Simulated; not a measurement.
# WC: stress in a strained cell

Aim: deform WC (equal xy, yz and zx engineering shear strains of +2 %) and compute stress, forces and field gradients with LAPW and PAW.

Program: an electronic-structure code. Level of theory: DFT PBEsol, scalar-relativistic. These are calculated values, not measurements.

3 further runs of the same task are left out: 3 that didn't finish.

### 1 Starting point

The structure is hexagonal, space group P-6m2 (No. 187). Conventional cell: a = 2.901 Å, b = 2.901 Å, c = 2.829 Å, α = 90.00°, β = 90.00°, γ = 120.00°. W (site symmetry -6m2) has 6 C at 2.19 Å as nearest neighbours. C (site symmetry -6m2) has 6 W at 2.19 Å as nearest neighbours.

Coordinates:

```
W C
1.0
     2.90050    0.00000    0.00000
    -1.45025    2.51191    0.00000
     0.00000    0.00000    2.82900
W C
1 1
Direct
  0.00000 0.00000 0.00000
  0.66667 0.33333 0.50000
```

Atoms are numbered in the order of the input: W1, C2.

### 2 After the deformation

Space group P-6m2 before, P1 after.

### 3 All-electron LAPW

File input.yaml:

```yaml
crystal:
  lattice:
    - [2.900501436, 0.0290050144, 0.0290050144]
    - [-1.4251316387, 2.4974054201, 0.0106165721]
    - [0.02829, 0.02829, 2.829]
  atoms:
    - { symbol: W, position: [0.0, 0.0, 0.0] }
    - { symbol: C, position: [0.6666666667, 0.3333333333, 0.5] }
kpoints:
  mp_grid: { grid: [14, 14, 13] }
  band_path:
    path:
      - [0.0, 0.0, 0.0]
      - [0.0, -0.5, 0.0]
      - [0.0, 0.0, 0.5]
      - [0.0, 0.0, 0.0]
      - [-0.5, 0.0, 0.0]
      - [-0.5, 0.5, -0.5]
      - [0.0, 0.0, 0.0]
      - [-0.5, 0.0, -0.5]
      - [-0.5, 0.5, 0.0]
    npoints: 5
scf:
  occupations: { method: fermi_dirac, width: 0.05 }
hamiltonian:
  xc: pbesol
  pseudopotentials: { kind: all_electron, lapw: { basis_error: 0.0005 } }
output:
  forces: true
  stress: true
  eigenvalues: true
```

Command:

```
dft run input.yaml --threads 1 --pin off --max-ram 3072MiB --backend cpu --events-out ev --progress --plain --runs-dir out
```

The log of the run:

```text
LAPW: plane waves up to 9.889 Å⁻¹, error target 5.0e-4 eV per atom; small_component_spin mean_spin; C in spheres of 0.894 Å, 6 of its electrons in bands, Dirac shells []; W in spheres of 1.276 Å, 44 of its electrons in bands, Dirac shells []
Engine: dft
Pseudopotentials: kind: all_electron
Pseudopotential: W, LAPW, valence charge 44, Koelling and Harmon's equation, gaussian nucleus
Pseudopotential: C, LAPW, valence charge 6, Koelling and Harmon's equation, gaussian nucleus
Functional definition: PBEsol
  exchange = pbesol_x
  correlation = pbesol_c
Crystal: 2 atoms, lattice volume = 20.605 Å³
Basis set: ecut = 372.60192011748416 eV, 337 PW (Γ), exchange–correlation at level 2
Bands: 30, of which v1, the nominal top of the filled ones, is band 25 counted from 1 (24 counted from 0)
Symmetry: 1 space group operations
Space group: P1 (ITA 1), of the structure as read, at distance tolerance 2.7e-5 Å
k-points: 1276 of 2548 (time reversal used)
Non-local potential: W, projectors of the file, none
Non-local potential: C, projectors of the file, none
Initial density: superposition of atomic densities (chi_scale 0.1, normalization cell, long waves kept (reshape's long-wave potential 0.00 eV rms))
Initial wavefunctions: plane waves of lowest kinetic energy (no species holds an atomic orbital)
Functional: x = pbesol(κ = 0.804, μ = 0.12345679012345678), c = pbesol(β = 0.046)
iter 1 solved again at ethr=7.78e-3 eV; its pass at ethr=1.00e-1 eV (dr2=3.89e0 eV) is discarded
SCF iter   1: F=—  HF=-440108.544631 eV  |F-HF|=—  |Δ(HF+E_count)|=         —  Δρ=1.25e-1  dr2=3.89e0  ethr=7.78e-3  ⟨swp⟩=2.0  Hψ=236942  notcnv=0
preconditioner: auto → none  [metal: Δε(μ)=0.021 eV  Ē_g=27.572 eV  σ=0.050 eV  W_gap=0.11  n_scr=8 (ndim 8)  ℏωp=44.8 eV  f_vac=0.000  D(μ)=0.15/eV (n_scr^D=0)  sad-step TF]
iter 2 solved again at ethr=2.87e-4 eV; its pass at ethr=7.78e-3 eV (dr2=1.44e-1 eV) is discarded
SCF iter   2: F=—  HF=-440107.103241 eV  |F-HF|=—  |Δ(HF+E_count)|=    1.44e0  Δρ=2.70e-2  dr2=1.44e-1  ethr=2.87e-4  ⟨swp⟩=2.0  Hψ=199868  notcnv=0
SCF iter   3: F=—  HF=-440107.059861 eV  |F-HF|=—  |Δ(HF+E_count)|=         —  Δρ=1.19e-2  dr2=1.31e-2  ethr=2.87e-4  ⟨swp⟩=2.6  Hψ=118146  notcnv=0
the basis was enlarged: its passes take 1.2 MiB over the memory plan, 1 of 1 planned eigensolver slots
SCF iter   4: F=—  HF=-440107.058792 eV  |F-HF|=—  |Δ(HF+E_count)|=   1.07e-3  Δρ=3.95e-3  dr2=1.43e-3  ethr=2.61e-5  ⟨swp⟩=2.9  Hψ=116191  notcnv=0
SCF iter   5: F=—  HF=-440107.054626 eV  |F-HF|=—  |Δ(HF+E_count)|=   4.17e-3  Δρ=1.40e-3  dr2=2.51e-4  ethr=2.86e-6  ⟨swp⟩=3.0  Hψ=115108  notcnv=0
SCF iter   6: F=—  HF=-440107.054575 eV  |F-HF|=—  |Δ(HF+E_count)|=   5.05e-5  Δρ=1.12e-4  dr2=1.66e-6  ethr=5.02e-7  ⟨swp⟩=2.0  Hψ=111011  notcnv=0
SCF iter   7: F=—  HF=-440107.054575 eV  |F-HF|=—  |Δ(HF+E_count)|=   6.86e-7  Δρ=2.95e-5  dr2=1.22e-7  ethr=3.31e-9  ⟨swp⟩=3.0  Hψ=115076  notcnv=0
SCF iter   8: F=-440107.054575 eV  HF=-440107.054575 eV  |F-HF|=1.80e-9  |Δ(HF+E_count)|=   1.27e-8  Δρ=3.91e-6  dr2=1.78e-9  ethr=2.44e-10  ⟨swp⟩=3.0  Hψ=114611  notcnv=0
SCF 1 converged in 8 iterations: F = -440107.054575 eV  dr2 = 1.78e-9
NSCF: frozen V_eff on 41 k-points
SCF converged after 8 iterations
Free energy (F): -440107.054575 eV
Harris-Foulkes:  -440107.054575 eV  (|F-HF|=1.80e-9)
Internal energy: -440107.052146 eV  (E = F + TS)
E sigma→0 (E₀):  -440107.053360 eV
Entropy (-TS):   -0.002429 eV (-1.214 meV/atom)
Fermi energy:    25.722947 eV
--- Per-component energies (eV) ---
  E_band       = -4893.851339
  E_kinetic    = 492725.469216
  E_xc         = -8847.459914
  E_electrostatic = -923985.061447  (all electrons and nuclei)
  E_smearing   = -0.002429  (= −TS)
  E_closure    = 0.000000  (closes the sum)
  E_atoms      = -440084.679543  (free atoms, spherical and without spin; not in F)
  Σ components = -440107.054575   (vs F -440107.054575, Δ=0.00e0)
  Basis errors (estimates in eV, not in F): energy 1.8e-4 per atom: plane waves 1.6e-4 (9.1e-5 summed), levels above the bands 2.7e-103, relativity 1.1e-8, radial functions 2.1e-5, core shells 2.4e-7; eigenvalues (radial functions only) 1.0e-6; not estimated: angular momenta, meshes, grids; target (lapw.basis_error) 5.0e-4; muffin-tin radii C 0.894 Å, W 1.276 Å
--- Forces (eV/Å), atoms counted from 1 ---
  atom   1  W      0.09242983    -0.00433415    -0.02426235
  atom   2  C     -0.09243876     0.00433348     0.02426291
  max |Σ_I F_I| component: 8.93e-6 eV/Å
--- Stress (GPa, compression-positive) ---
       -0.468302      -4.820979      -6.244528
       -4.820979       0.011453      -6.239159
       -6.244528      -6.239159      -0.211786
  P = ⅓ Tr σ = -0.2229 GPa (-2.229 kbar)
--- Band table (eV; the first three rows and the last of 1276) ---
  k-point 0: bands = ["-391.6651", "-391.6557", "-391.6488", "-238.1857", "-206.9554", "-206.9524", "-206.9441", "-206.9409", "-206.9323", "-48.1414", "-12.1642", "-12.0790", "-12.0381", "-2.3369", "-2.3273", "-2.3235", "-2.3146", "-2.3097", "-2.3006", "-2.2876", "11.2468", "21.3563", "22.1867", "22.5184", "25.8404", "28.8855", "29.0000", "31.3368", "31.5250", "32.1924"]
  k-point 1: bands = ["-391.6651", "-391.6557", "-391.6488", "-238.1857", "-206.9554", "-206.9524", "-206.9441", "-206.9409", "-206.9323", "-48.1389", "-12.2106", "-12.0750", "-12.0341", "-2.3369", "-2.3275", "-2.3235", "-2.3140", "-2.3089", "-2.3023", "-2.2876", "11.3942", "21.2887", "22.2548", "22.5832", "25.8158", "28.3882", "28.5096", "31.6141", "31.8153", "32.3123"]
  k-point 2: bands = ["-391.6651", "-391.6557", "-391.6488", "-238.1857", "-206.9554", "-206.9524", "-206.9441", "-206.9409", "-206.9323", "-48.1322", "-12.3375", "-12.0639", "-12.0230", "-2.3371", "-2.3282", "-2.3237", "-2.3127", "-2.3070", "-2.3062", "-2.2875", "11.8205", "20.9822", "22.4518", "22.7698", "25.9308", "27.4288", "27.5650", "31.8892", "32.1092", "32.6150"]
  k-point 1275: bands = ["-391.6651", "-391.6557", "-391.6488", "-238.1857", "-206.9554", "-206.9524", "-206.9441", "-206.9408", "-206.9323", "-48.0364", "-12.7897", "-12.7380", "-12.2059", "-2.3411", "-2.3239", "-2.3190", "-2.3123", "-2.3113", "-2.3000", "-2.2976", "14.4692", "19.1601", "21.2478", "21.5846", "26.1463", "30.2359", "30.9442", "32.4400", "34.8930", "36.1716"]
```

Run time: 8.8 min. Hardware: 1 thread of Arm Neoverse V2, shared host; peak memory 2.7 GiB.

In short: pressure -0.22 GPa; no gap; largest force 0.096 eV/Å.

### 4 Frozen-core PAW

File input.yaml:

```yaml
crystal:
  lattice:
    - [2.900501436, 0.0290050144, 0.0290050144]
    - [-1.4251316387, 2.4974054201, 0.0106165721]
    - [0.02829, 0.02829, 2.829]
  atoms:
    - { symbol: W, position: [0.0, 0.0, 0.0] }
    - { symbol: C, position: [0.6666666667, 0.3333333333, 0.5] }
kpoints:
  mp_grid: { grid: [14, 14, 13] }
scf:
  occupations: { method: fermi_dirac, width: 0.05 }
hamiltonian:
  xc: pbesol
  pseudopotentials: { kind: paw }
output:
  forces: true
  stress: true
  eigenvalues: true
  efg: { contact_densities: true }
```

Command:

```
dft run input.yaml --threads 1 --pin off --max-ram 3072MiB --backend cpu --events-out ev --progress --plain --runs-dir out
```

The log of the run:

```text
W: output.efg is read without spin–orbit coupling, which moves field gradients at and beside such atoms by some per cent and up to a factor of two; PAW files take it under magnetization.noncollinear and magnetization.spin_orbit
Engine: dft
Pseudopotentials: kind: paw
Pseudopotential: W, paw, valence charge 14, recommended cutoff 420 eV (normal)
Pseudopotential: C, paw, valence charge 4, recommended cutoff 420 eV (normal)
Functional definition: PBEsol
  exchange = pbesol_x
  correlation = pbesol_c
Crystal: 2 atoms, lattice volume = 20.605 Å³
Basis set: ecut = 420 eV, 405 PW (Γ), exchange–correlation on 40×40×40 points (8 copies of the dense FFT grid, shifted against one another)
Bands: 13, of which v1, the nominal top of the filled ones, is band 9 counted from 1 (8 counted from 0)
Symmetry: 1 space group operations
Space group: P1 (ITA 1), of the structure as read, at distance tolerance 2.7e-5 Å
k-points: 1276 of 2548 (time reversal used)
Non-local potential: W, projectors of the file, l = 0: 3, l = 1: 2, l = 2: 2, l = 3: 1
Non-local potential: C, projectors of the file, l = 0: 2, l = 1: 2, l = 2: 1
PAW form: soft (Blöchl's): semilocal exchange-correlation on the pseudo side does not see the compensation charge
PAW frozen core: W, regenerated for the run's functional, and the local potential with it (the file was generated under x = pbe(κ = 0.804, μ = 0.2195149727645171), c = pbe(β = 0.06672455060314922))
PAW frozen core: C, regenerated for the run's functional, and the local potential with it (the file was generated under x = pbe(κ = 0.804, μ = 0.2195149727645171), c = pbe(β = 0.06672455060314922))
PAW one-centre angular grid: W, 590 points (default); XC on 64 Gauss nodes
PAW one-centre angular grid: C, 110 points (default); XC on 64 Gauss nodes
Initial density: superposition of atomic densities (neutral atoms: chi_scale 0, normalization atom), corrected by the library's trained network
Initial wavefunctions: pseudopotential atomic-orbital guess
Functional: x = pbesol(κ = 0.804, μ = 0.12345679012345678), c = pbesol(β = 0.046)
SCF iter   1: F=—  HF=-10503.712430 eV  |F-HF|=—  |Δ(HF+E_count)|=         —  Δρ=1.22e-2  dr2=2.57e-2  ethr=1.77e-3  ⟨swp⟩=5.9  Hψ=82857  notcnv=0
preconditioner: auto → none  [metal: Δε(μ)=0.009 eV  Ē_g=10.140 eV  σ=0.050 eV  W_gap=0.04  n_scr=8 (ndim 8)  ℏωp=25.9 eV  f_vac=0.000  D(μ)=0.29/eV (n_scr^D=0)  sad-step TF]
SCF iter   2: F=—  HF=-10503.710796 eV  |F-HF|=—  |Δ(HF+E_count)|=   1.63e-3  Δρ=7.74e-3  dr2=1.20e-2  ethr=1.43e-4  ⟨swp⟩=1.0  Hψ=26798  notcnv=0
SCF iter   3: F=—  HF=-10503.708661 eV  |F-HF|=—  |Δ(HF+E_count)|=   2.14e-3  Δρ=8.55e-4  dr2=8.91e-5  ethr=6.68e-5  ⟨swp⟩=2.0  Hψ=27322  notcnv=0
SCF iter   4: F=—  HF=-10503.708620 eV  |F-HF|=—  |Δ(HF+E_count)|=   4.13e-5  Δρ=2.36e-4  dr2=4.39e-6  ethr=4.95e-7  ⟨swp⟩=2.2  Hψ=26328  notcnv=0
SCF iter   5: F=—  HF=-10503.708621 eV  |F-HF|=—  |Δ(HF+E_count)|=   9.02e-7  Δρ=4.31e-5  dr2=2.01e-7  ethr=2.44e-8  ⟨swp⟩=1.5  Hψ=20826  notcnv=0
SCF iter   6: F=-10503.708621 eV  HF=-10503.708621 eV  |F-HF|=7.10e-9  |Δ(HF+E_count)|=  1.00e-10  Δρ=7.81e-6  dr2=1.07e-8  ethr=5.56e-10  ⟨swp⟩=5.1  Hψ=58564  notcnv=0
SCF 1 converged in 6 iterations: F = -10503.708621 eV  dr2 = 1.07e-8
SCF converged after 6 iterations
Free energy (F): -10503.708621 eV
Harris-Foulkes:  -10503.708621 eV  (|F-HF|=7.10e-9)
Internal energy: -10503.706192 eV  (E = F + TS)
E sigma→0 (E₀):  -10503.707407 eV
Entropy (-TS):   -0.002428 eV (-1.214 meV/atom)
Fermi energy:    20.605367 eV
--- Per-component energies (eV) ---
  E_band       = -57.765943
  E_kinetic    = 542.207982
  E_local      = -662.224894  (includes V_loc(G=0)·N_el)
  E_nonlocal   = 28.160941
  E_hartree    = 233.824116
  E_xc         = -314.636238
  E_vxc        = -300.184654  (∫ρ·V_xc dr)
  E_paw        = -8530.881814  (= ΣΔE_a)
  E_vpaw       = -133.370875  (= ΣTr[D̂ρ^β])
  E_aug_tail   = -0.000058  (compensation charges beyond the density's cutoff)
  E_ewald      = -1800.399121
  E_core_change = 0.242893  (= ΣΔE_core)
  E_smearing   = -0.002428  (= −TS)
  E_closure    = 0.000000  (closes the sum)
  Σ components = -10503.708621   (vs F -10503.708621, Δ=0.00e0)
--- Forces (eV/Å), atoms counted from 1 ---
  atom   1  W      0.09258562    -0.00434828    -0.02429153
  atom   2  C     -0.09255051     0.00434769     0.02428060
  max |Σ_I F_I| component: 3.51e-5 eV/Å
--- Stress (GPa, compression-positive) ---
       -0.521160      -4.823767      -6.261582
       -4.823767      -0.041822      -6.256285
       -6.261582      -6.256286      -0.250753
  P = ⅓ Tr σ = -0.2712 GPa (-2.712 kbar)
--- PAW observables at the nuclei: V_zz in 10²¹ V/m², potentials from the cell's mean, atoms counted from 1 ---
  atom   1  W  V_zz =   -15.895378   η = 0.4158   by run symmetry: allowed
            electrostatic potential = -14818.552571 V   contact ρ = 8810901.020766 e/Å³
  atom   2  C  V_zz =    +0.306734   η = 0.2980   by run symmetry: allowed
            electrostatic potential = -431.796249 V   contact ρ = 861.034853 e/Å³
--- Band table (eV; the first three rows and the last of 1276) ---
  k-point 0: bands = ["-53.2570", "-17.2748", "-17.1884", "-17.1469", "6.1281", "16.2372", "17.0670", "17.3986", "20.7219", "23.7647", "23.8795", "26.2204", "26.4082"]
  k-point 1: bands = ["-53.2546", "-17.3213", "-17.1845", "-17.1429", "6.2754", "16.1697", "17.1350", "17.4635", "20.6970", "23.2685", "23.3901", "26.4966", "26.6975"]
  k-point 2: bands = ["-53.2478", "-17.4486", "-17.1734", "-17.1319", "6.7016", "15.8633", "17.3320", "17.6500", "20.8117", "22.3105", "22.4468", "26.7713", "26.9909"]
  k-point 1275: bands = ["-53.1518", "-17.8990", "-17.8489", "-17.3150", "9.3476", "14.0408", "16.1279", "16.4641", "21.0291", "25.1169", "25.8248", "27.3220", "29.7752"]
```

It took 26 s on 1 thread of Arm Neoverse V2, shared host; peak memory 0.7 GiB.

Read from it: pressure -0.27 GPa; no gap; largest force 0.096 eV/Å; Vzz W1 -15.90 (η = 0.42), C2 0.31 (η = 0.30) (10²¹ V/m²).

### 5 Stress and forces compared

Stress (GPa, compression positive):

```
method     xx     yy     zz     yz     xz     xy
  LAPW  -0.47   0.01  -0.21  -6.24  -6.24  -4.82
   PAW  -0.52  -0.04  -0.25  -6.26  -6.26  -4.82
```

Forces (eV/Å):

```
atom  LAPW x  LAPW y  LAPW z   PAW x   PAW y   PAW z
  W1   0.092  -0.004  -0.024   0.093  -0.004  -0.024
  C2  -0.092   0.004   0.024  -0.093   0.004   0.024
```

```
method  pressure (GPa)  largest force (eV/Å)  Vzz W1 (10²¹ V/m²)  Vzz C2 (10²¹ V/m²)  SCF cycles, all passes
  LAPW           -0.22                 0.096                   –                   –                       8
   PAW           -0.27                 0.096              -15.90                0.31                       6
```

### 6 Outcome

```
                                 quantity                      value
                                 pressure  LAPW -0.22, PAW -0.27 GPa
largest shear or deviatoric stress (LAPW)                   6.24 GPa
```

The largest part of the stress beyond the pressure is 6.24 GPa in size; the atoms are carried along and not relaxed. No run of the undeformed cell stands beside it, so the pressure holds what the given cell had before the change. PAW: stress within 0.05 GPa of LAPW, forces within 1 meV/Å. Spin-orbit coupling is left out, though the cell holds W; in elements this heavy it can shift bands and gaps by tenths of an eV.
